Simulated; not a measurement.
# BaS: candidate structures, part 2 of 3

Aim: relax 2 candidate structures of BaS by the same steps and rank them by energy.

DFT PBE, scalar-relativistic, plane waves, PAW. The steps go on from the part before.

### 4 Full relaxation (candidate A)

input.yaml

```yaml
crystal:
  lattice:
    - [0.0, 3.5175267269, 3.5175267269]
    - [3.5175267269, 0.0, 3.5175267269]
    - [3.5175267269, 3.5175267269, 0.0]
  atoms:
    - { symbol: Ba, position: [0.0, 0.0, 0.0] }
    - { symbol: S, position: [0.25, 0.25, 0.25] }
basis:
  ecutwfc: 420
kpoints:
  mp_grid: { grid: [6, 6, 6] }
hamiltonian:
  xc: pbe
scf:
  occupations: { method: gaussian, width: 0.02 }
output:
  forces: true
  stress: true
  eigenvalues: true
  write_density: true
  write_potential: true
  elf: true
  volumetric_format: npy
relax:
  adjacent_minimum: "off"
  f_tol: 0.01
  max_steps: 80
  cell: { stress_tol: 0.05 }
```

Command:

```bash
> dft run input.yaml --threads 1 --pin off --max-ram 2560MiB --backend cpu --events-out ev --progress --plain --runs-dir out
```

Output:

```text
Warning: RAYON_NUM_THREADS=1 ignored (pool sized by the plan → 1); use --threads N
Engine: dft, aarch64-unknown-linux-gnu
Pseudopotentials: kind: paw
Pseudopotential: Ba, paw, valence charge 10, recommended cutoff 420 eV (normal), Ba.paw
Pseudopotential: S, paw, valence charge 6, recommended cutoff 420 eV (normal), S.paw
Functional definition: PBE
  parameter kappa = 0.804
  parameter beta = 0.06672455060314922
  exchange = pbe_x(kappa = kappa, mu = beta*pi^2/3)
  correlation = pbe_c(beta = beta)
Crystal: 2 atoms, lattice volume = 87.045 Å³
Basis set: ecut = 420 eV, 1687 PW (Γ), exchange–correlation on 72×72×72 points (8 copies of the dense FFT grid, shifted against one another)
Bands: 12, of which v1, the nominal top of the filled ones, is band 8 counted from 1 (7 counted from 0)
Symmetry: 24 space group operations
Space group: F-43m (ITA 216), of the structure as read, at distance tolerance 4.4e-5 Å
k-points: 16 of 216 (time reversal used)
Non-local potential: Ba, projectors of the file, l = 0: 3, l = 1: 2, l = 2: 2, l = 3: 2
Non-local potential: S, projectors of the file, l = 0: 2, l = 1: 2, l = 2: 2
PAW form: soft (Blöchl's): semilocal exchange-correlation on the pseudo side does not see the compensation charge
PAW one-centre angular grid: Ba, 194 points (default); XC on 64 Gauss nodes
PAW one-centre angular grid: S, 110 points (default); XC on 64 Gauss nodes
Initial density: superposition of atomic densities (neutral atoms: chi_scale 0, normalization atom), corrected by the library's trained network
Initial wavefunctions: pseudopotential atomic-orbital guess
Functional: x = pbe(κ = 0.804, μ = 0.2195149727645171), c = pbe(β = 0.06672455060314922)
SCF iter   1: F=—  HF=-6855.403144 eV  |F-HF|=—  |Δ(HF+E_count)|=         —  Δρ=1.62e-3  dr2=6.72e-3  ethr=1.77e-3  ⟨swp⟩=11.0  Hψ=1679  notcnv=0
preconditioner: auto → none  [insulator: Δε(μ)=2.728 eV  Ē_g=11.480 eV  σ=0.020 eV  W_gap=1.00  n_scr=14 (ndim 8)  ℏωp=14.9 eV  f_vac=0.095  D(μ)=0.00/eV (n_scr^D=0)  ε∞_Penn≈2.7]
SCF iter   2: F=—  HF=-6855.405002 eV  |F-HF|=—  |Δ(HF+E_count)|=   1.86e-3  Δρ=9.61e-4  dr2=1.23e-3  ethr=4.20e-5  ⟨swp⟩=3.1  Hψ=496  notcnv=0
SCF iter   3: F=—  HF=-6855.405618 eV  |F-HF|=—  |Δ(HF+E_count)|=   6.16e-4  Δρ=3.73e-4  dr2=2.72e-4  ethr=7.71e-6  ⟨swp⟩=2.1  Hψ=307  notcnv=0
SCF iter   4: F=—  HF=-6855.406102 eV  |F-HF|=—  |Δ(HF+E_count)|=   4.84e-4  Δρ=1.57e-4  dr2=5.64e-5  ethr=1.70e-6  ⟨swp⟩=2.1  Hψ=302  notcnv=0
SCF iter   5: F=—  HF=-6855.406230 eV  |F-HF|=—  |Δ(HF+E_count)|=   1.27e-4  Δρ=3.73e-5  dr2=3.18e-6  ethr=3.52e-7  ⟨swp⟩=2.5  Hψ=336  notcnv=0
SCF iter   6: F=-6855.406240 eV  HF=-6855.406240 eV  |F-HF|=6.90e-8  |Δ(HF+E_count)|=   9.85e-6  Δρ=4.37e-6  dr2=3.50e-8  ethr=6.25e-10  ⟨swp⟩=10.2  Hψ=1791  notcnv=0
SCF 1 converged in 6 iterations: F = -6855.406240 eV  dr2 = 3.50e-8
relax step   1: F+E_penalty+E_count = -6855.40623975 eV  Δ(F+E_penalty+E_count) = +0.000e0 eV  max|allowed force component| = 7.633e-17 eV/Å  Δτ_max = 0.0000 Å  P = +0.006 GPa  Ω = 87.045 Å³  (6 SCF iters, dr2 threshold 1.00e-7 eV, accepted)
Initial density: handed on by an earlier stage of this run
Initial wavefunctions: pseudopotential atomic-orbital guess (no wavefunctions were taken with the density)
iter 1 solved again at ethr=7.84e-7 eV; its pass at ethr=3.10e-3 eV (dr2=1.26e-4 eV) is discarded
SCF iter   1: F=—  HF=-6855.406236 eV  |F-HF|=—  |Δ(HF+E_count)|=         —  Δρ=4.26e-6  dr2=3.45e-8  ethr=7.84e-7  ⟨swp⟩=3.3  Hψ=2234  notcnv=0
eigensolver tolerance schedule: the retry pair's looser diagonalisation over-reported the residual by 3633.95 of it (diagonalisation noise at 11.47 of the residual, at the tolerance the schedule requests for it); recorded, not acted on — ethr = c·dr2/N_el stays at c = 1.0e-1
preconditioner: auto → none  [insulator: Δε(μ)=2.751 eV  Ē_g=11.475 eV  σ=0.020 eV  W_gap=1.00  n_scr=14 (ndim 8)  ℏωp=14.9 eV  f_vac=0.124  D(μ)=0.00/eV (n_scr^D=0)  ε∞_Penn≈2.7]
SCF iter   2: F=—  HF=-6855.406240 eV  |F-HF|=—  |Δ(HF+E_count)|=   3.45e-6  Δρ=2.16e-6  dr2=8.86e-9  ethr=2.16e-10  ⟨swp⟩=2.6  Hψ=347  notcnv=0
SCF iter   3: F=—  HF=-6855.406240 eV  |F-HF|=—  |Δ(HF+E_count)|=   3.13e-8  Δρ=1.25e-6  dr2=2.59e-9  ethr=5.54e-11  ⟨swp⟩=2.0  Hψ=299  notcnv=0
SCF iter   4: F=—  HF=-6855.406240 eV  |F-HF|=—  |Δ(HF+E_count)|=  4.97e-10  Δρ=2.44e-7  dr2=1.06e-10  ethr=1.62e-11  ⟨swp⟩=2.0  Hψ=252  notcnv=0
SCF iter   5: F=-6855.406240 eV  HF=-6855.406240 eV  |F-HF|=2.00e-11  |Δ(HF+E_count)|=  2.41e-10  Δρ=6.21e-8  dr2=3.38e-12  ethr=1.00e-12  ⟨swp⟩=6.1  Hψ=833  notcnv=0
SCF 2 converged in 5 iterations: F = -6855.406240 eV  dr2 = 3.38e-12
relax step   2: F+E_penalty+E_count = -6855.40623977 eV  Δ(F+E_penalty+E_count) = -1.977e-8 eV  max|allowed force component| = 7.633e-17 eV/Å  Δτ_max = 0.0000 Å  P = +0.005 GPa  Ω = 87.045 Å³  stress off target by 5.47e-3 GPa  SCF on the basis re-selected at this cell (its energy is not comparable with the rows above)  (5 SCF iters)
basis re-selected at this cell: Δ(F+E_penalty+E_count) = -1.977e-8 eV, ΔP = -0.000 GPa vs the last step (what re-selecting the basis moved, of the pressure what is left beyond the Pulay correction that the steps carried, after the strain that the cell walked since its last selection, with what the two solves' SCF thresholds leave and, on support functions, any second-order correction that the steps lacked; it is no measure of the basis error at this ecutwfc). This SCF's stress stands 5.47e-3 GPa from its target on what of the cell is left free (relax.cell.stress_tol is 5.00e-2 GPa) and its largest allowed force component is 7.63e-17 eV/Å (relax.f_tol is 1.00e-2 eV/Å): within both
SCF converged after 5 iterations
Free energy (F): -6855.406240 eV
Harris-Foulkes:  -6855.406240 eV  (|F-HF|=2.00e-11)
Internal energy: -6855.406240 eV  (E = F + TS)
E sigma→0 (E₀):  -6855.406240 eV
Fermi energy:    4.497366 eV
--- Per-component energies (eV) ---
  E_band       = -92.021468
  E_kinetic    = 275.811161
  E_local      = -586.980820  (includes V_loc(G=0)·N_el)
  E_nonlocal   = 85.300318
  E_hartree    = 199.388981
  E_xc         = -266.158399
  E_vxc        = -224.214278  (∫ρ·V_xc dr)
  E_paw        = -5826.135974  (= ΣΔE_a)
  E_vpaw       = -40.715818  (= ΣTr[D̂ρ^β])
  E_aug_tail   = 0.000000  (compensation charges beyond the density's cutoff)
  E_ewald      = -736.631508
  E_smearing   = -0.000000  (= −TS)
  E_closure    = 0.000000  (closes the sum)
  Σ components = -6855.406240   (vs F -6855.406240, Δ=0.00e0)
--- Forces (eV/Å), atoms counted from 1 ---
  atom   1  Ba     0.00000000    -0.00000000    -0.00000000
  atom   2  S     -0.00000000     0.00000000     0.00000000
  max |Σ_I F_I| component: 1.39e-17 eV/Å
--- Stress (GPa, compression-positive) ---
        0.005466       0.000000      -0.000000
       -0.000000       0.005466       0.000000
       -0.000000       0.000000       0.005466
  P = ⅓ Tr σ = 0.0055 GPa (0.055 kbar)
--- Band table (eV; the first three rows and the last of 16) ---
  k-point 0: bands = ["-22.8938", "-8.0801", "-8.0801", "-8.0801", "-6.7794", "2.4485", "2.4485", "2.4485", "5.8727", "8.2055", "8.2055", "9.8756"]
  k-point 1: bands = ["-22.8901", "-8.2905", "-8.0901", "-8.0901", "-6.5620", "2.3842", "2.5170", "2.5170", "6.4348", "8.0089", "8.0089", "9.6305"]
  k-point 2: bands = ["-22.8827", "-8.5959", "-8.1100", "-8.1100", "-6.2509", "2.4294", "2.6457", "2.6457", "7.3161", "8.0405", "8.0405", "9.0938"]
  k-point 15: bands = ["-22.8741", "-8.7815", "-8.2132", "-8.1800", "-5.9254", "2.2967", "2.8411", "3.1217", "6.5736", "7.4788", "9.0567", "9.4078"]
--- Relaxed structure (1 steps of the walk, 1 accepted, 1 SCFs on fresh bases) ---
  F+E_penalty+E_count = -6855.40623977 eV   max|allowed force component| = 7.633e-17 eV/Å   (the final SCF, on the basis selected at the relaxed cell)
  cell:  # Å, volume = 87.0447 Å³
    - [0.0, 3.5175267269, 3.5175267269]
    - [3.5175267269, 0.0, 3.5175267269]
    - [3.5175267269, 3.5175267269, 0.0]
  atoms:
    - { symbol: Ba, position: [0.0, 0.0, 0.0] }
    - { symbol: S, position: [0.25, 0.25, 0.25] }
```

It took 4.5 s on 1 thread of Arm Neoverse V2, shared host; peak memory 0.33 GiB.

The steps of the relaxation:

| step | energy from step 1 (eV/cell) | largest force component (eV/Å) | pressure (GPa) | volume (Å³) |
| --- | --- | --- | --- | --- |
| 1 | 0.0000 | 0.0000 | 0.01 | 87.04 |
| 2 | 0.0000 | 0.0000 | 0.01 | 87.04 |

Step 1 is the start. Step 2 repeats the geometry before it on a plane-wave basis chosen anew for that cell, so its energy need not be comparable with the rows above.

Lengths and angles in the start's conventional setting:

|  | before | after | change |
| --- | --- | --- | --- |
| a (Å) | 7.035 | 7.035 | 0.0 % |
| b (Å) | 7.035 | 7.035 | 0.0 % |
| c (Å) | 7.035 | 7.035 | 0.0 % |
| volume (Å³/atom) | 43.52 | 43.52 | 0.0 % |
| shortest distance (Å) | 3.046 | 3.046 | 0.0 % |
| space group (0.01 Å) | F-43m | F-43m | same |

The run keeps the 24 symmetry operations of the start, so it could not have lowered the symmetry.

Axes a, b and c in the maps are those of this run's conventional cell (a, b, c = 7.035, 7.035, 7.035 Å).

Density in a lattice plane of the grid's cell (edges 7.04 and 7.04 Å, at 0.000 of the third edge), which holds Ba.

Ten even steps from '0' (0.01 e/Å³) to '9' (1.39 e/Å³):
```
579620000000000000002697
997310000000000000001379
442100000000000000000124
100000000000000000000000
000000000000000000000000
000000000000100000000000
000000000124442100000000
000000001379997310000000
000000002697579620000000
000000002794149720000000
000000002697579620000000
000000001379997310000000
000000000124442100000000
000000000000100000000000
000000000000000000000000
100000000000000000000000
442100000000000000000124
997310000000000000001379
579620000000000000002697
149720000000000000002794
```
Columns run along the first of these edges and rows up along the second, over one cell in 24 and 20 even steps from the bottom left corner. Atoms in the plane (fractional): Ba at (0.00, 0.00), Ba at (0.50, 0.50).

ELF in the same plane.

Values, 12 rows by 12 columns:
```
0.69 0.87 0.48 0.04 0.07 0.03 0.01 0.03 0.07 0.04 0.48 0.87
0.75 0.48 0.08 0.21 0.32 0.07 0.01 0.07 0.32 0.21 0.07 0.48
0.03 0.04 0.21 0.49 0.21 0.04 0.03 0.04 0.21 0.49 0.21 0.04
0.01 0.07 0.32 0.21 0.08 0.48 0.75 0.48 0.07 0.21 0.32 0.07
0.01 0.03 0.07 0.04 0.48 0.87 0.69 0.88 0.48 0.04 0.07 0.03
0.01 0.01 0.01 0.03 0.75 0.69 0.04 0.69 0.75 0.03 0.01 0.01
0.01 0.03 0.07 0.04 0.48 0.87 0.69 0.87 0.48 0.04 0.07 0.03
0.01 0.07 0.32 0.21 0.07 0.48 0.75 0.48 0.08 0.21 0.32 0.07
0.03 0.04 0.21 0.49 0.21 0.04 0.03 0.04 0.21 0.49 0.21 0.04
0.75 0.48 0.07 0.21 0.32 0.07 0.01 0.07 0.32 0.21 0.08 0.48
0.69 0.88 0.48 0.04 0.07 0.03 0.01 0.03 0.07 0.04 0.48 0.87
0.04 0.69 0.75 0.03 0.01 0.01 0.01 0.01 0.01 0.03 0.75 0.69
```
Columns run along the first of these edges and rows up along the second, over one cell in 12 and 12 even steps from the bottom left corner. Atoms in the plane (fractional): Ba at (0.00, 0.00), Ba at (0.50, 0.50).

Both are smooth fields of the valence electrons: close to the nuclei they are not physical.

Outside the cores ELF peaks at 0.87 in the shell around S, 0.9 Å from S.

### 5 Changed: occupations.method fermi_dirac, occupations.width 0.025

input.yaml

```yaml
crystal:
  lattice:
    - [0.0, 3.5175267269, 3.5175267269]
    - [3.5175267269, 0.0, 3.5175267269]
    - [3.5175267269, 3.5175267269, 0.0]
  atoms:
    - { symbol: Ba, position: [0.0, 0.0, 0.0] }
    - { symbol: S, position: [0.25, 0.25, 0.25] }
basis:
  ecutwfc: 420
kpoints:
  mp_grid: { grid: [6, 6, 6] }
hamiltonian:
  xc: pbe
scf:
  occupations: { method: fermi_dirac, width: 0.025 }
output:
  forces: true
  eigenvalues: true
  stress: true
```

Command:

```bash
> dft run input.yaml --threads 1 --pin off --max-ram 2560MiB --backend cpu --events-out ev --progress --plain --runs-dir out
```

Output, cut to the lines that bear on the results:

```text
Warning: RAYON_NUM_THREADS=1 ignored (pool sized by the plan → 1); use --threads N
[...]
Pseudopotentials: kind: paw
Pseudopotential: Ba, paw, valence charge 10, recommended cutoff 420 eV (normal), Ba.paw
Pseudopotential: S, paw, valence charge 6, recommended cutoff 420 eV (normal), S.paw
Functional definition: PBE
[...]
Crystal: 2 atoms, lattice volume = 87.045 Å³
[...]
  atom   1  Ba     0.00000000     0.00000000    -0.00000000
  atom   2  S     -0.00000000     0.00000000    -0.00000000
[...]
--- Stress (GPa, compression-positive) ---
        0.005835       0.000000      -0.000000
       -0.000000       0.005835       0.000000
       -0.000000       0.000000       0.005835
  P = ⅓ Tr σ = 0.0058 GPa (0.058 kbar)
--- Band table (eV; the first three rows and the last of 16) ---
  k-point 0: bands = ["-22.8941", "-8.0803", "-8.0803", "-8.0803", "-6.7795", "2.4484", "2.4484", "2.4484", "5.8722", "8.2054", "8.2054", "9.8754"]
[...]
```

Run time: 1.9 s. Hardware: 1 thread of Arm Neoverse V2, shared host; peak memory 0.32 GiB.

| run | ending | energy change | pressure (GPa) | gap (eV) | force (eV/Å) | cycles | time |
| --- | --- | --- | --- | --- | --- | --- | --- |
| step 4 | converged | 0 | 0.0 | 2.75 | 0.00 | - | 4.5 s |
| variant | converged | 0.0 meV/atom (σ→0) | 0.0 | 2.75 | 0.00 | 6 | 1.9 s |

The changed input (smearing) leaves the energy the same to the digits printed.

### 6 Candidate B: FeO type (R-3m, No. 166)

The structure is trigonal, space group R-3m (No. 166). Conventional cell: a = 4.593 Å, b = 4.593 Å, c = 11.420 Å, α = 90.00°, β = 90.00°, γ = 120.00°. Ba (site symmetry -3m) has 6 S at 3.26 Å as nearest neighbours. S (site symmetry -3m) is surrounded by 6 Ba at 3.26 Å.

```
CELL_PARAMETERS angstrom
2.29651 1.32589 3.80682
-2.29651 1.32589 3.80682
0.00000 -2.65178 3.80682
ATOMIC_POSITIONS crystal
Ba 0.00000 0.00000 0.00000
S 0.50000 0.50000 0.50000
```

### 7 Probe: one point at the start (candidate B)

input.yaml

```yaml
crystal:
  lattice:
    - [2.2965101131, 1.325890732, 3.8068233421]
    - [-2.2965101131, 1.325890732, 3.8068233421]
    - [0.0, -2.6517814641, 3.8068233421]
  atoms:
    - { symbol: Ba, position: [0.0, 0.0, 0.0] }
    - { symbol: S, position: [0.5, 0.5, 0.5] }
basis:
  ecutwfc: 420
kpoints:
  mp_grid: { grid: [6, 6, 6] }
hamiltonian:
  xc: pbe
scf:
  occupations: { method: gaussian, width: 0.1 }
  lower_state_search: "off"
output:
  forces: true
  stress: true
  eigenvalues: true
```

Command:

```bash
> dft run input.yaml --threads 1 --pin off --max-ram 2560MiB --backend cpu --events-out ev --progress --plain --runs-dir out
```

Output, cut to the lines that bear on the results:

```text
Warning: RAYON_NUM_THREADS=1 ignored (pool sized by the plan → 1); use --threads N
[...]
Pseudopotentials: kind: paw
Pseudopotential: Ba, paw, valence charge 10, recommended cutoff 420 eV (normal), Ba.paw
Pseudopotential: S, paw, valence charge 6, recommended cutoff 420 eV (normal), S.paw
Functional definition: PBE
[...]
Crystal: 2 atoms, lattice volume = 69.549 Å³
[...]
  atom   1  Ba    -0.00000000    -0.00000000    -0.00000000
  atom   2  S     -0.00000000     0.00000000     0.00000000
[...]
--- Stress (GPa, compression-positive) ---
       -1.543074       0.000000       0.000000
       -0.000000      -1.543074       0.000000
        0.000000       0.000000      -2.136572
  P = ⅓ Tr σ = -1.7409 GPa (-17.409 kbar)
--- Band table (eV; the first three rows and the last of 32) ---
  k-point 0: bands = ["-20.9729", "-6.0381", "-6.0368", "-6.0368", "-5.0046", "5.1757", "5.2118", "5.2118", "8.5597", "9.0652", "9.1703", "9.1703"]
[...]
```

Wall time 1.7 s (1 thread of Arm Neoverse V2, shared host); peak memory 0.33 GiB.

Read-out: pressure -1.7 GPa, largest force 0.00 eV/Å, gap on this mesh 2.28 eV.

(Part 2 of 3 ends here.)
